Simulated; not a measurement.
Debugging a calculation of the dielectric tensor and Born charges of HfO2, space group P4_2/mnm (Python API).

Script `run_eps.py`:
```python
"""Response of HfO2 to an electric field."""

import dft
import numpy as np
from pymatgen.core import Lattice, Structure
from pymatgen.io.ase import AseAtomsAdaptor

pmg_structure = Structure(
    Lattice([(4.813533, 0.0, 0.0), (0.0, 4.813533, 0.0), (0.0, 0.0, 3.205415)]),
    ["Hf", "Hf", "O", "O", "O", "O"],
    [
        (0.0, 0.0, 0.0),
        (0.5, 0.5, 0.5),
        (0.194955, 0.805045, 0.5),
        (0.305045, 0.305045, 0.0),
        (0.694955, 0.694955, 0.0),
        (0.0, 0.0, 0.0),
    ],
)
hfo2 = dft.Crystal.from_ase(AseAtomsAdaptor.get_atoms(pmg_structure))

# an insulator: whole occupations
job = (
    hfo2.calculation()
    .basis(17 * dft.Ha)
    .kpoints(4, 4, 6)  # sampling of the Brillouin zone
    .functional(dft.Functional.PBESOL)
    .scf(max_iterations=50)
    .occupations("fixed")
    .dielectric()
)
done = job.run(threads=1)
response = done.dielectric
eps = np.asarray(response.eps_inf)

print("eps_inf")
print(np.round(eps, 3) + 0.0)
for site, z in zip(done.lattice.sites, response.zstar_e):
    print(f"{site.symbol:2s} Z* trace/3 = {np.trace(z) / 3:+.3f} e")
print(f"charge neutrality missed by {response.zstar_sum_residual_pre_e:.4f} e before the sum rule")
```

`python run_eps.py` gives:
```text
Traceback (most recent call last):
  File "run_eps.py", line 32, in <module>
    done = job.run(threads=1)
  ...
dft.RefusalError: atoms 0 (Hf) and 5 (O) coincide: fractional positions [0.0, 0.0, 0.0] and [0.0, 0.0, 0.0] are 0.00e0 Å apart, within the symmetry tolerance 1e-5 (fractional) on every axis — remove the duplicate or separate the sites (indices count the expanded atom list at the failing check: the typed cell's during the `space_group:` round-trip, otherwise the final one with `supercell:` and `defects:` applied)
```
(Library frames cut from the traceback.)

Find the fault and give the corrected script.

The fault: two atoms stand on one site, or all but. The change:

```diff
--- before
+++ after
@@ -16,3 +16,3 @@
         (0.694955, 0.694955, 0.0),
-        (0.0, 0.0, 0.0),
+        (0.805045, 0.194955, 0.5),
     ],
```

The mended script runs so:

```console
$ python run_eps.py
eps_inf
[[4.594 0.    0.   ]
 [0.    4.594 0.   ]
 [0.    0.    5.192]]
Hf Z* trace/3 = +5.652 e
Hf Z* trace/3 = +5.652 e
O  Z* trace/3 = -2.826 e
O  Z* trace/3 = -2.826 e
O  Z* trace/3 = -2.826 e
O  Z* trace/3 = -2.826 e
charge neutrality missed by 0.0185 e before the sum rule
```

No spin polarisation was allowed. Under fixed occupations the level called the Fermi level is the highest filled one on the SCF mesh; off the mesh a filled band can lie a little above it. Averages over directions belong to no single polarisation, least of all in layered crystals. Pressure is positive in compression. Spin-orbit coupling, which matters for elements this heavy, is left out. This cell is a computed structure, which may not be the phase found in nature. This is the electronic (clamped-ion) response; a semilocal gap that is too small tends to raise it. Run time: 94 s on 1 thread of Arm Neoverse V2 (shared host), peak memory 1 GiB.
